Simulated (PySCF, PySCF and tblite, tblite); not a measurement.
# C₈H₁₀O₃S: conformers and averaged spectra, part 2 of 3

PySCF and tblite. Atoms count from 0. The steps go on from the part before.

### 4 Shieldings, conformer 2: PBE0/6-31G*

The job: settings as JSON, then the geometry in Å.

```
{"job": {"xc": "PBE0", "basis": "6-31G*", "kind": "nmr", "pop": false}, "charge": 0, "multiplicity": 1}
C     -3.049105     0.524787    -1.304591
O     -3.011753     0.003207     0.004311
S     -2.150529    -1.353891     0.206788
O     -2.320953    -2.181058    -0.950447
O     -2.508755    -1.856268     1.490191
C     -0.494244    -0.703614     0.243114
C      0.283892    -0.746673    -0.894320
C      1.551313    -0.187976    -0.865502
C      2.034015     0.412618     0.292285
C      3.408058     1.005313     0.336197
C      1.225998     0.440969     1.427395
C     -0.039874    -0.115222     1.406143
H     -3.098889    -0.296991    -2.022276
H     -3.941205     1.144765    -1.381058
H     -2.157931     1.130080    -1.497672
H     -0.107381    -1.225668    -1.777817
H      2.170668    -0.218557    -1.749798
H      3.813119     1.132466    -0.664044
H      4.075412     0.349564     0.895002
H      3.394632     1.970214     0.838492
H      1.596626     0.903462     2.330198
H     -0.683525    -0.112142     2.270774
```

The program printed:

```text
coarse grid: 19776 points
cycle   1  E = -933.7534411994  dE =  2.876e+00  |g| = 1.168e+00  |ddm| = 4.979e+00
cycle   2  E = -933.2400384164  dE =  5.134e-01  |g| = 2.032e+00  |ddm| = 2.884e+00
cycle   3  E = -934.0044131087  dE = -7.644e-01  |g| = 2.502e-01  |ddm| = 2.072e+00
cycle   4  E = -934.0175511286  dE = -1.314e-02  |g| = 9.547e-02  |ddm| = 3.444e-01
cycle   5  E = -934.0194212008  dE = -1.870e-03  |g| = 2.869e-02  |ddm| = 1.027e-01
cycle   6  E = -934.0196298021  dE = -2.086e-04  |g| = 5.844e-03  |ddm| = 3.638e-02
cycle   7  E = -934.0196379580  dE = -8.156e-06  |g| = 2.065e-03  |ddm| = 8.335e-03
final grid: 188760 points
cycle   8  E = -933.9012677974  dE = -3.413e-05  |g| = 1.149e-02  |ddm| = 3.572e-02
cycle   9  E = -933.9012484504  dE =  1.935e-05  |g| = 1.473e-02  |ddm| = 2.830e-02
cycle  10  E = -933.9013006194  dE = -5.217e-05  |g| = 1.996e-03  |ddm| = 1.678e-02
cycle  11  E = -933.9013014662  dE = -8.468e-07  |g| = 3.787e-04  |ddm| = 2.057e-03
cycle  12  E = -933.9013014895  dE = -2.326e-08  |g| = 1.836e-04  |ddm| = 4.914e-04
cycle  13  E = -933.9013014960  dE = -6.555e-09  |g| = 3.685e-05  |ddm| = 1.889e-04
cycle  14  E = -933.9013014963  dE = -2.376e-10  |g| = 1.563e-05  |ddm| = 4.666e-05
converged SCF energy = -933.9013014963

GIAO shielding tensors (ppm)
atom      isotropic    diamagn.    paramagn.     s11        s22        s33       span
  0 C      145.951     248.820    -102.870    120.246    124.512    193.093     72.847
  1 O      172.971     397.778    -224.807     52.502    150.995    315.417    262.915
  2 S      260.206    1050.155    -789.949    115.503    227.536    437.579    322.076
  3 O      168.648     397.474    -228.826    138.824    168.187    198.931     60.107
  4 O      159.824     395.568    -235.744    135.301    159.429    184.741     49.440
  5 C       66.001     272.480    -206.478     -0.856     54.135    144.725    145.581
  6 C       74.773     263.502    -188.729    -14.712     52.714    186.315    201.027
  7 C       73.860     261.306    -187.446    -15.587     64.407    172.760    188.347
  8 C       58.604     252.712    -194.107    -32.057     21.337    186.533    218.589
  9 C      173.349     250.960     -77.611    154.001    169.219    196.827     42.826
 10 C       72.453     260.908    -188.454    -18.399     58.484    177.275    195.675
 11 C       74.074     262.788    -188.714    -15.226     49.573    187.875    203.101
 12 H       28.267      29.430      -1.164     24.629     26.890     33.281      8.652
 13 H       28.704      28.757      -0.053     24.205     26.595     35.313     11.109
 14 H       29.540      32.378      -2.838     24.530     29.724     34.365      9.834
 15 H       24.762      34.280      -9.518     20.325     23.864     30.097      9.772
 16 H       25.049      31.993      -6.944     20.950     24.881     29.315      8.366
 17 H       30.306      29.341       0.965     25.175     30.353     35.390     10.215
 18 H       29.731      28.265       1.466     25.838     27.858     35.496      9.658
 19 H       29.896      29.529       0.367     24.906     29.521     35.262     10.355
 20 H       24.895      31.588      -6.693     20.760     24.602     29.322      8.562
 21 H       24.541      33.058      -8.518     19.885     23.647     30.090     10.205
```

Run time: 52 s. Hardware: 1 thread of Intel Xeon Platinum 8375C at 2.90GHz, shared host; peak memory 0.93 GiB.

This run: HOMO -7.54 eV, LUMO -0.87 eV; dipole 5.80 D.

### 5 Boltzmann average: properties at PBE0/6-31G*

The job: settings as JSON, then the geometry in Å.

```
{"job": {"study": "conf", "smiles": "COS(=O)(=O)c1ccc(C)cc1", "search": {"seed": 4500, "n_embed": 90, "ff_keep": 18, "window": 5.0, "nmax": 10, "temps": [100, 150, 180, 298.15, 450], "t_ref": 298.15, "order": 0.001, "w0": 0}, "level": {"nmr": {"xc": "PBE0", "basis": "6-31G*"}}, "kind": "conf"}, "charge": 0, "multiplicity": 1}
C      4.059277    -0.086762     0.316457
O      2.649524    -0.184781     0.376943
S      1.889615     0.931786    -0.534014
O      2.206825     0.689495    -1.908494
O      2.182741     2.227758    -0.001974
C      0.230090     0.438513    -0.157050
C     -0.403816     0.989631     0.938088
C     -1.682422     0.568822     1.255540
C     -2.323782    -0.398478     0.484696
C     -3.713411    -0.833576     0.832480
C     -1.661274    -0.935275    -0.614600
C     -0.381212    -0.518881    -0.938927
H      4.460275    -0.866363     0.961861
H      4.395303    -0.231416    -0.713034
H      4.375520     0.899458     0.664681
H      0.112259     1.740552     1.513994
H     -2.192556     0.991062     2.108740
H     -4.424526    -0.052009     0.565863
H     -3.803518    -1.012200     1.901826
H     -3.985196    -1.739785     0.298230
H     -2.151292    -1.683930    -1.219421
H      0.151166    -0.914236    -1.788768
```

The program printed:

```text
conformer  sym    E(xTB)   E(DFT)   G(298.15 K)  weight  dipole/D
    1     C1      0.742    0.161    0.000   0.8743    4.159
    2     C1      0.000    0.000    1.149   0.1257    5.803

mean shielding (ppm) by class
class atoms           100 K      150 K      180 K   298.15 K      450 K
  0 C  0            150.008    150.028    150.041    150.075    150.099
  1 O  1            169.838    169.823    169.813    169.786    169.768
  2 S  2            250.958    250.912    250.884    250.805    250.751
  3 O  3,4          162.278    162.269    162.263    162.246    162.235
  4 C  5             66.022     66.023     66.023     66.023     66.023
  5 C  6,11          73.562     73.557     73.555     73.547     73.542
  6 C  7,10          73.185     73.185     73.185     73.185     73.186
  7 C  8             58.029     58.026     58.025      58.02     58.016
  8 C  9            173.313    173.313    173.312    173.312    173.312
  9 H  12,13,14      28.539     28.537     28.536     28.534     28.532
 10 H  15,21         24.587     24.586     24.586     24.586     24.585
 11 H  16,20         24.978     24.978     24.978     24.978     24.978
 12 H  17,18,19      29.979     29.979     29.979     29.979     29.979
```

The search (ETKDG, MMFF94s, GFN2-xTB) embedded 90 structures, kept 2 distinct ones after the force field and 2 after xTB; 2 were carried on (window 5.0 kcal/mol at the search's own energies). Energies: PBE0/6-31G* with D3(BJ).

The conformers at 298 K:

```tsv
no.	group	mirror pair	ΔE xTB	ΔE DFT	ΔG	weight (%)	μ (D)	C0–O1–S2–O3 (°)	O1–S2–C5–C6 (°)	A, B, C (GHz)
1	C1	yes	0.74	0.16	0.00	87.4	4.16	64	89	2.15, 0.46, 0.44
2	C1	yes	0.00	0.00	1.15	12.6	5.80	-37	-99	1.84, 0.50, 0.48
```

Energies in kcal/mol. ΔG holds xTB vibrations and rotation, symmetry numbers and mirror pairs.

Weights (%) by temperature:

```tsv
no.	100 K	150 K	180 K	298 K	450 K
1	86.0	86.4	86.7	87.4	87.9
2	14.0	13.6	13.3	12.6	12.1
```

How the weights hang on the way they are made:

```tsv
scheme	1	2	mean μ (D)
DFT free energy	87	13	4.37
DFT energy, symmetry counted	43	57	5.09
DFT energy alone	43	57	5.09
xTB energy, symmetry counted	22	78	5.44
xTB free energy	72	28	4.61
lowest conformer only	100	0	4.16
equal weights	50	50	4.98
```

Shifts against references run at the same level (¹⁷O H2O 326.0, ¹³C TMS 196.4, ¹H TMS 32.41 ppm of shielding), by class of atoms, at 298 K:

```tsv
atoms	environment	no. 1	no. 2	average	measured
C8	substituted aromatic carbon	138.5	137.8	138.4	–
C5	aromatic carbon bearing sulfur	130.4	130.4	130.4	–
C7, C10	aromatic CH	123.2	123.2	123.2	–
C6, C11	aromatic CH	123.0	122.0	122.8	–
C0	methyl carbon bonded to O	45.7	50.4	46.3	56.3
C9	methyl carbon on an aromatic ring	23.1	23.0	23.1	–
H15, H21	hydrogen on an aromatic CH	7.84	7.76	7.83	–
H16, H20	hydrogen on an aromatic CH	7.43	7.44	7.43	–
H12, H13, H14	hydrogen on a methyl carbon bonded to O	3.92	3.57	3.88	3.70
H17, H18, H19	hydrogen on a methyl carbon on an aromatic ring	2.43	2.43	2.43	–
O3, O4	S=O oxygen	164.0	161.7	163.7	–
O1	oxygen bonded to C, S	156.6	153.0	156.2	–
S2	sulfonyl sulfur	249 (σ)	260 (σ)	251 (σ)	–
```

Measured: solution, not stated per compound (mostly CDCl3 or CCl4); Pretsch, Buehlmann, Badertscher, Structure Determination of Organic Compounds, 4th ed. (2009).

Effective distances for nuclear Overhauser effects, ⟨r⁻⁶⟩^(−1/6) over all pairs of two classes (Å): H15···H16 2.79; H16···H17 2.81; H12···H15 4.49.

### 6 Shieldings, conformer 1: PBE/6-31G*

The job: settings as JSON, then the geometry in Å.

```
{"job": {"xc": "PBE", "basis": "6-31G*", "kind": "nmr", "pop": false}, "charge": 0, "multiplicity": 1}
C      4.059277    -0.086762     0.316457
O      2.649524    -0.184781     0.376943
S      1.889615     0.931786    -0.534014
O      2.206825     0.689495    -1.908494
O      2.182741     2.227758    -0.001974
C      0.230090     0.438513    -0.157050
C     -0.403816     0.989631     0.938088
C     -1.682422     0.568822     1.255540
C     -2.323782    -0.398478     0.484696
C     -3.713411    -0.833576     0.832480
C     -1.661274    -0.935275    -0.614600
C     -0.381212    -0.518881    -0.938927
H      4.460275    -0.866363     0.961861
H      4.395303    -0.231416    -0.713034
H      4.375520     0.899458     0.664681
H      0.112259     1.740552     1.513994
H     -2.192556     0.991062     2.108740
H     -4.424526    -0.052009     0.565863
H     -3.803518    -1.012200     1.901826
H     -3.985196    -1.739785     0.298230
H     -2.151292    -1.683930    -1.219421
H      0.151166    -0.914236    -1.788768
```

The program printed:

```text
coarse grid: 19776 points
cycle   1  E = -933.6125787758  dE =  2.487e+00  |g| = 1.363e+00  |ddm| = 5.098e+00
cycle   2  E = -932.2352800686  dE =  1.377e+00  |g| = 2.979e+00  |ddm| = 4.354e+00
cycle   3  E = -933.9064958712  dE = -1.671e+00  |g| = 5.716e-01  |ddm| = 3.525e+00
cycle   4  E = -933.9750437762  dE = -6.855e-02  |g| = 2.255e-01  |ddm| = 8.190e-01
cycle   5  E = -933.9846463957  dE = -9.603e-03  |g| = 8.570e-02  |ddm| = 2.567e-01
cycle   6  E = -933.9864131286  dE = -1.767e-03  |g| = 2.387e-02  |ddm| = 1.136e-01
cycle   7  E = -933.9865473097  dE = -1.342e-04  |g| = 9.660e-03  |ddm| = 3.399e-02
cycle   8  E = -933.9865687651  dE = -2.146e-05  |g| = 2.912e-03  |ddm| = 1.113e-02
cycle   9  E = -933.9865706681  dE = -1.903e-06  |g| = 7.166e-04  |ddm| = 3.313e-03
final grid: 188760 points
cycle  10  E = -933.8318277755  dE = -1.191e-05  |g| = 1.985e-02  |ddm| = 4.978e-02
cycle  11  E = -933.8316689695  dE =  1.588e-04  |g| = 3.257e-02  |ddm| = 5.768e-02
cycle  12  E = -933.8319236365  dE = -2.547e-04  |g| = 4.286e-03  |ddm| = 3.823e-02
cycle  13  E = -933.8319270727  dE = -3.436e-06  |g| = 9.496e-04  |ddm| = 4.333e-03
cycle  14  E = -933.8319272234  dE = -1.508e-07  |g| = 4.848e-04  |ddm| = 1.393e-03
cycle  15  E = -933.8319272787  dE = -5.528e-08  |g| = 7.644e-05  |ddm| = 5.098e-04
cycle  16  E = -933.8319272800  dE = -1.289e-09  |g| = 2.724e-05  |ddm| = 1.057e-04
cycle  17  E = -933.8319272802  dE = -1.776e-10  |g| = 1.122e-05  |ddm| = 3.741e-05
converged SCF energy = -933.8319272802

GIAO shielding tensors (ppm)
atom      isotropic    diamagn.    paramagn.     s11        s22        s33       span
  0 C      146.581     241.004     -94.423    118.097    129.894    191.753     73.656
  1 O      156.149     405.977    -249.827     38.254    134.029    296.166    257.912
  2 S      246.134    1053.066    -806.932    104.308    211.079    423.016    318.708
  3 O      149.954     398.349    -248.395    105.092    150.209    194.560     89.468
  4 O      150.113     397.367    -247.254    104.892    149.963    195.486     90.594
  5 C       63.750     272.412    -208.663      2.636     50.458    138.155    135.520
  6 C       73.600     262.676    -189.076    -11.303     50.142    181.960    193.263
  7 C       72.127     259.662    -187.535    -13.560     58.426    171.516    185.077
  8 C       57.867     250.084    -192.217    -27.358     19.932    181.028    208.386
  9 C      168.852     252.700     -83.848    148.866    164.844    192.848     43.982
 10 C       71.823     260.490    -188.667    -13.388     62.253    166.603    179.991
 11 C       73.361     263.455    -190.094    -11.165     49.589    181.658    192.823
 12 H       28.781      27.716       1.066     25.019     26.604     34.721      9.701
 13 H       28.239      26.000       2.238     23.598     26.827     34.290     10.692
 14 H       28.223      25.788       2.435     23.600     26.812     34.255     10.655
 15 H       24.684      33.644      -8.960     20.214     23.675     30.164      9.949
 16 H       24.996      31.213      -6.218     21.019     24.418     29.550      8.531
 17 H       29.677      28.322       1.355     25.883     28.024     35.123      9.240
 18 H       29.830      29.283       0.547     25.049     29.560     34.881      9.832
 19 H       30.302      29.170       1.133     25.485     30.353     35.069      9.585
 20 H       25.071      31.751      -6.680     21.232     24.642     29.339      8.107
 21 H       24.732      34.452      -9.721     20.317     23.686     30.193      9.876
```

Run time: 73 s. Hardware: 1 thread of Intel Xeon Platinum 8375C at 2.90GHz, shared host; peak memory 0.81 GiB.

This run: HOMO -6.32 eV, LUMO -1.69 eV; dipole 3.98 D.

### 7 Single-point energy, conformer 1: B97-D/6-31G*

Changed since step 6:

```diff
@@ -1,2 +1,2 @@
-{"job": {"xc": "PBE", "basis": "6-31G*", "kind": "nmr", "pop": false}, "charge": 0, "multiplicity": 1}
+{"job": {"xc": "B97-D", "basis": "6-31G*", "kind": "sp"}, "charge": 0, "multiplicity": 1}
 C      4.059277    -0.086762     0.316457
```

The program printed:

```text
coarse grid: 19776 points
cycle   1  E = -934.0117768382  dE =  2.456e+00  |g| = 1.361e+00  |ddm| = 5.092e+00
cycle   2  E = -932.7097467924  dE =  1.302e+00  |g| = 2.892e+00  |ddm| = 4.290e+00
cycle   3  E = -934.3091867507  dE = -1.599e+00  |g| = 5.513e-01  |ddm| = 3.480e+00
cycle   4  E = -934.3729258400  dE = -6.374e-02  |g| = 2.237e-01  |ddm| = 7.967e-01
cycle   5  E = -934.3828776768  dE = -9.952e-03  |g| = 8.027e-02  |ddm| = 2.584e-01
cycle   6  E = -934.3844494769  dE = -1.572e-03  |g| = 2.391e-02  |ddm| = 1.084e-01
cycle   7  E = -934.3845856511  dE = -1.362e-04  |g| = 9.344e-03  |ddm| = 3.341e-02
cycle   8  E = -934.3846058494  dE = -2.020e-05  |g| = 2.893e-03  |ddm| = 1.111e-02
cycle   9  E = -934.3846077476  dE = -1.898e-06  |g| = 6.940e-04  |ddm| = 3.287e-03
final grid: 188760 points
cycle  10  E = -934.2581144289  dE = -8.813e-05  |g| = 6.486e-03  |ddm| = 5.235e-02
cycle  11  E = -934.2580989678  dE =  1.546e-05  |g| = 1.112e-02  |ddm| = 1.485e-02
cycle  12  E = -934.2581221557  dE = -2.319e-05  |g| = 1.201e-03  |ddm| = 1.001e-02
cycle  13  E = -934.2581224543  dE = -2.986e-07  |g| = 4.609e-04  |ddm| = 1.657e-03
cycle  14  E = -934.2581225094  dE = -5.509e-08  |g| = 1.483e-04  |ddm| = 6.237e-04
cycle  15  E = -934.2581225149  dE = -5.469e-09  |g| = 4.211e-05  |ddm| = 1.896e-04
cycle  16  E = -934.2581225152  dE = -3.483e-10  |g| = 1.590e-05  |ddm| = 5.246e-05
converged SCF energy = -934.2581225152
```

Wall time 49 s (1 thread of Intel Xeon Platinum 8375C at 2.90GHz, shared host); peak memory 0.6 GiB.

In short: HOMO -6.37 eV, LUMO -1.60 eV; dipole 4.02 D.

(Continued in part 3 of 3.)
